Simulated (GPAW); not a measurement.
The system is NbVC2.

```
Nb V C
1.0
     1.54323    0.89099    5.00750
    -1.54323    0.89099    5.00750
     0.00000   -1.78197    5.00750
Nb V C
1 1 2
Direct
  0.00000 0.00000 0.00000
  0.50000 0.50000 0.50000
  0.24443 0.24443 0.24443
  0.75557 0.75557 0.75557
```

The cell comes from a database or a generator and needn't be the stable form of this composition.

Base run:

| Quantity | Value |
| --- | --- |
| Program | GPAW 26.7.0 |
| Functional | LDA |
| Potentials or basis | the program's PAW data sets (release 1.2.1) made for this functional |
| Cutoff | 600 eV |
| Basis | pw |
| k mesh | 8 × 8 × 8 |
| Occupations | fermi-dirac, width 0.05 eV |
| Spin | collinear spin, ferromagnetic start |
| Starting moments | [0.0, 3.0, 0.0, 0.0] μB |

Its results: band gap on the k mesh none (metal or under the smearing width); pressure -18.7 GPa; net moment 0.00 μB per cell; largest force 0.275 eV/Å.

**Question.** The run is repeated on the same cell with these changes: functional from LDA to PBEsol; potentials or basis from the program's PAW data sets (release 1.2.1) made for this functional to PAW data sets generated in the run's folder for this functional. What comes out?

**Answer.** Band gap on the k mesh none (metal or under the smearing width); pressure -12.0 GPa; net moment 0.00 μB per cell; largest force 0.295 eV/Å.

Caveats: the cutoff is short for stress and forces, so pressures can be off by a GPa or more; so large a pressure means that the cell lies far from this level's equilibrium, or that cutoff or potentials fall short (some runs).

Not every run made on this cell is shown here.

Wall time of the runs with 4 atoms in the input: PBEsol single point, 4.1 min on one thread of Arm Neoverse V2; LDA single point, 4.8 min on one thread of Arm Neoverse V1. This isn't a like-for-like benchmark. The hosts were shared with other jobs, which can slow a run.
